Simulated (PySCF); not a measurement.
**Mt⁷⁰⁺, Ds⁷¹⁺: ionisation energies with spin-orbit coupling**

Aim: the ionisation energy of these ions from differences of total energies, at each level of theory, and how far each lands from the tabulated value where there is one.

The numbers are computed with PySCF 2.14.0 (two-component X2C-1e, generalised determinants), except any that are marked as measured or tabulated.

**1. The system**

- Elements: meitnerium (Z = 109), darmstadtium (Z = 110)
- Basis: one for each species, given in its step
- Hamiltonian: two-component X2C-1e, Gaussian nucleus, no Breit or QED terms; spin-orbit coupling, run by run: off; screened by Boettger's factors
- Core shells frozen in the correlated runs: [Ar] 3d10 (for Mt⁷⁰⁺)
- State 1: Mt⁷⁰⁺: [Kr] 4d3; 4d3/2 filled at m_j = -1/2, +1/2, +3/2
- State 2: Ds⁷¹⁺: [Kr] 4d3; 4d3/2 filled at m_j = -1/2, +1/2, +3/2
- Needed too, but not shown: Mt⁷¹⁺ [Kr] 4d2 (3F), Ds⁷²⁺ [Kr] 4d2 (3F)
- Methods: GHF, GMP2

The outer shells:

Mt70+ [Kr] 4d3
```
[Kr] core
4d [↑ ][↑ ][↑ ][  ][  ]
```

Ds71+ [Kr] 4d3
```
[Kr] core
4d [↑ ][↑ ][↑ ][  ][  ]
```

All steps ran in one process of a driver on top of PySCF, which takes the settings above as its task.

It was started by

```bash
$ OMP_NUM_THREADS=1 python sorun2.py TASK.json OUT
```

The integrals over 123 functions and the set-up took 0.72 s of CPU time.

**2. Mt⁷⁰⁺, method by method**

Basis: an even-tempered Gaussian basis (15 s from 14 bohr⁻², ratio 2.8; 14 p from 19 bohr⁻², ratio 2.8; 9 d from 19 bohr⁻², ratio 2.8; 3 f from 69 bohr⁻², ratio 3).

GHF (spin-free):

What it wrote:

```text
cycle= 1 E= -39199.5240516933  delta_E= -3.92e+04  |FDS-SDF|= 0.221
cycle= 2 E= -39199.5352793501  delta_E= -0.0112  |FDS-SDF|= 0.0183
cycle= 3 E= -39199.5353463703  delta_E= -6.7e-05  |FDS-SDF|= 0.00115
cycle= 4 E= -39199.5353467604  delta_E= -3.9e-07  |FDS-SDF|= 2.61e-05
cycle= 5 E= -39199.5353467611  delta_E= -6.91e-10  |FDS-SDF|= 2.29e-06
```

It took 8.3 s on 1 thread of Neoverse-V1, shared host, the integrals not counted.

Occupied spinors (without spin-orbit coupling the j labels only name the start):

```tsv
spinor shell	electrons	mean energy (eV)	weight of the nominal j	rms radius (bohr)
1s1/2	2	-183216.5	1.000	0.0114
2s1/2	2	-40587.2	1.000	0.0466
2p1/2	2	-32316.3	0.667	0.0470
2p3/2	4	-32312.0	0.833	0.0470
3s1/2	2	-14039.9	1.000	0.119
3p1/2	2	-11772.5	0.667	0.129
3p3/2	4	-11770.0	0.833	0.129
3d3/2	4	-10287.4	0.700	0.118
3d5/2	6	-10282.3	0.800	0.118
4s1/2	2	-6556.0	1.000	0.249
4p1/2	2	-5751.0	0.667	0.268
4p3/2	4	-5740.8	0.833	0.268
4d3/2	3	-5182.6	0.600	0.266
```

M_J = 3/2, ⟨J²⟩ = 6.750, ⟨L²⟩ = 12.000, ⟨S²⟩ = 3.750.

GMP2 (spin-free):

This step left no log, only its results.

It took 2.5 s on 1 thread of Neoverse-V1, shared host, the integrals not counted.

With 11 electrons correlated and 86 very high virtual spinors dropped, the MP2 correlation energy is -0.24932 hartree. Largest pairs: 4p3/2-4p3/2 -0.0698, 4d3/2-4p3/2 -0.0547, 4p1/2-4p3/2 -0.0439, 4d3/2-4p1/2 -0.0242, 4p3/2-4s1/2 -0.0167.

GHF (screened spin-orbit):

What it wrote:

```text
cycle= 1 E= -39505.7607421067  delta_E= -3.95e+04  |FDS-SDF|= 1.78
cycle= 2 E= -39505.8735012938  delta_E= -0.113  |FDS-SDF|= 0.0347
cycle= 3 E= -39505.8740475969  delta_E= -0.000546  |FDS-SDF|= 0.00378
cycle= 4 E= -39505.8741184068  delta_E= -7.08e-05  |FDS-SDF|= 0.00127
cycle= 5 E= -39505.8741395672  delta_E= -2.12e-05  |FDS-SDF|= 0.000171
cycle= 6 E= -39505.8741399341  delta_E= -3.67e-07  |FDS-SDF|= 1.05e-05
cycle= 7 E= -39505.8741399353  delta_E= -1.16e-09  |FDS-SDF|= 2.43e-06
```

Time after the integrals: 18 s (1 thread of Neoverse-V1, shared host).

The outer occupied spinors:

```tsv
spinor shell	electrons	mean energy (eV)	weight of the nominal j	rms radius (bohr)
3p1/2	2	-13529.5	1.000	0.112
3p3/2	4	-11206.9	1.000	0.135
3d3/2	4	-10525.0	1.000	0.115
3d5/2	6	-10098.0	1.000	0.121
4s1/2	2	-6543.0	1.000	0.249
4p1/2	2	-6345.7	1.000	0.243
4p3/2	4	-5545.5	1.000	0.275
4d3/2	3	-5256.6	1.000	0.261
```

M_J = 3/2, ⟨J²⟩ = 3.751, ⟨L²⟩ = 7.817, ⟨S²⟩ = 2.474.

GMP2 (screened spin-orbit):

This step left no log, only its results.

It took 0.95 s on 1 thread of Neoverse-V1, shared host, the integrals not counted.

With 11 electrons correlated and 86 very high virtual spinors dropped, the MP2 correlation energy is -0.28901 hartree. Largest pairs: 4p3/2-4p3/2 -0.1094, 4d3/2-4p3/2 -0.0586, 4p1/2-4p3/2 -0.0299, 4d3/2-4d3/2 -0.0201, 4d3/2-4p1/2 -0.0181.

**3. Ds⁷¹⁺, method by method**

Basis: an uncontracted even-tempered set (15 s from 15 bohr⁻², ratio 2.8; 14 p from 19 bohr⁻², ratio 2.8; 9 d from 19 bohr⁻², ratio 2.8; 3 f from 71 bohr⁻², ratio 3).

GHF (spin-free):

What it wrote:

```text
cycle= 1 E= -40199.3864725238  delta_E= -4.02e+04  |FDS-SDF|= 0.231
cycle= 2 E= -40199.3983563340  delta_E= -0.0119  |FDS-SDF|= 0.0192
cycle= 3 E= -40199.3984282794  delta_E= -7.19e-05  |FDS-SDF|= 0.00117
cycle= 4 E= -40199.3984286798  delta_E= -4e-07  |FDS-SDF|= 2.66e-05
cycle= 5 E= -40199.3984286805  delta_E= -6.62e-10  |FDS-SDF|= 2.32e-06
```

Time after the integrals: 8.8 s (1 thread of Neoverse-V1, shared host).

Occupied spinors (without spin-orbit coupling the j labels only name the start):

```tsv
spinor shell	electrons	mean energy (eV)	weight of the nominal j	rms radius (bohr)
1s1/2	2	-188601.6	1.000	0.0111
2s1/2	2	-41925.6	1.000	0.0457
2p1/2	2	-33062.6	0.667	0.0465
2p3/2	4	-33058.1	0.833	0.0465
3s1/2	2	-14493.8	1.000	0.117
3p1/2	2	-12073.2	0.667	0.127
3p3/2	4	-12070.7	0.833	0.127
3d3/2	4	-10543.7	0.700	0.117
3d5/2	6	-10538.5	0.800	0.117
4s1/2	2	-6762.7	1.000	0.246
4p1/2	2	-5903.5	0.667	0.265
4p3/2	4	-5893.1	0.833	0.265
4d3/2	3	-5320.2	0.600	0.263
```

M_J = 3/2, ⟨J²⟩ = 6.750, ⟨L²⟩ = 12.000, ⟨S²⟩ = 3.750.

GMP2 (spin-free):

No log was kept for this step.

It took 2.4 s on 1 thread of Neoverse-V1, shared host, the integrals not counted.

With 11 electrons correlated and 86 very high virtual spinors dropped, the MP2 correlation energy is -0.25077 hartree. Largest pairs: 4p3/2-4p3/2 -0.0699, 4d3/2-4p3/2 -0.0549, 4p1/2-4p3/2 -0.0442, 4d3/2-4p1/2 -0.0243, 4p3/2-4s1/2 -0.0171.

GHF (screened spin-orbit):

What it wrote:

```text
cycle= 1 E= -40530.8831692182  delta_E= -4.05e+04  |FDS-SDF|= 1.88
cycle= 2 E= -40531.0044297716  delta_E= -0.121  |FDS-SDF|= 0.0372
cycle= 3 E= -40531.0049753695  delta_E= -0.000546  |FDS-SDF|= 0.00391
cycle= 4 E= -40531.0050397973  delta_E= -6.44e-05  |FDS-SDF|= 0.00123
cycle= 5 E= -40531.0050580751  delta_E= -1.83e-05  |FDS-SDF|= 0.000173
cycle= 6 E= -40531.0050584298  delta_E= -3.55e-07  |FDS-SDF|= 9.54e-06
cycle= 7 E= -40531.0050584307  delta_E= -8.95e-10  |FDS-SDF|= 2.28e-06
```

It took 19 s on 1 thread of Neoverse-V1, shared host, the integrals not counted.

The outer occupied spinors:

```tsv
spinor shell	electrons	mean energy (eV)	weight of the nominal j	rms radius (bohr)
3p1/2	2	-13937.6	1.000	0.110
3p3/2	4	-11481.7	1.000	0.133
3d3/2	4	-10791.4	1.000	0.114
3d5/2	6	-10346.1	1.000	0.119
4s1/2	2	-6748.8	1.000	0.246
4p1/2	2	-6538.4	1.000	0.239
4p3/2	4	-5688.2	1.000	0.273
4d3/2	3	-5398.1	1.000	0.258
```

M_J = 3/2, ⟨J²⟩ = 3.751, ⟨L²⟩ = 7.847, ⟨S²⟩ = 2.508.

GMP2 (screened spin-orbit):

The driver printed no log here.

It took 0.95 s on 1 thread of Neoverse-V1, shared host, the integrals not counted.

With 11 electrons correlated and 86 very high virtual spinors dropped, the MP2 correlation energy is -0.29024 hartree. Largest pairs: 4p3/2-4p3/2 -0.1094, 4d3/2-4p3/2 -0.0589, 4p1/2-4p3/2 -0.0301, 4d3/2-4d3/2 -0.0201, 4d3/2-4p1/2 -0.0183.

**4. Differences of total energies**

Ionisation energy: Mt⁷⁰⁺ [Kr] 4d3 [4d3/2^3, M_J = 3/2] → Mt⁷¹⁺ [Kr] 4d2 [4d3/2^2, M_J = 2].

```tsv
method	value (eV)	less the reference (eV)
GHF (spin-free)	5179.8	-70.2
GMP2 (spin-free)	5179.6	-70.4
GHF (screened spin-orbit)	5252.9	+2.9
GMP2 (screened spin-orbit)	5253.3	+3.3
```

Reference: 5250 ± 60 eV (theoretical estimate listed by NIST; NIST Atomic Spectra Database, ionization energies). For this ion Breit and QED terms and the two-electron picture change, all absent here, are large against electron correlation. The spin-free rows have the spin-orbit operator switched off.

Ionisation energy: Ds⁷¹⁺ [Kr] 4d3 [4d3/2^3, M_J = 3/2] → Ds⁷²⁺ [Kr] 4d2 [4d3/2^2, M_J = 2].

```tsv
method	value (eV)	less the reference (eV)
GHF (spin-free)	5317.4	-82.6
GMP2 (spin-free)	5317.1	-82.9
GHF (screened spin-orbit)	5394.3	-5.7
GMP2 (screened spin-orbit)	5394.7	-5.3
```

Reference: 5400 ± 60 eV (theoretical estimate listed by NIST; NIST Atomic Spectra Database, ionization energies). For this ion Breit and QED terms and the two-electron picture change, all absent here, are large against electron correlation. The spin-free rows have the spin-orbit operator switched off.

The differences also use runs on Mt⁷¹⁺ [Kr] 4d2 (3F), Ds⁷²⁺ [Kr] 4d2 (3F), which are not shown here.

**5. Summary of results**

```
                quantity                                                                              value
ionisation energy, Mt⁷⁰⁺  GHF (spin-free) 5179.8, GMP2 (screened spin-orbit) 5253.3 eV; reference 5250 ± 60
ionisation energy, Ds⁷¹⁺  GHF (spin-free) 5317.4, GMP2 (screened spin-orbit) 5394.7 eV; reference 5400 ± 60
```

For the first difference the methods span 73.745 eV, from GMP2 (spin-free) (5179.6) to GMP2 (screened spin-orbit) (5253.3). The reference is uncertain or not like for like (spin-orbit coupling or other relativistic terms), so no ranking of close methods is drawn. Spin-orbit coupling moves the first difference by +73.745 eV at GMP2. The basis is finite, and no extrapolation was made.
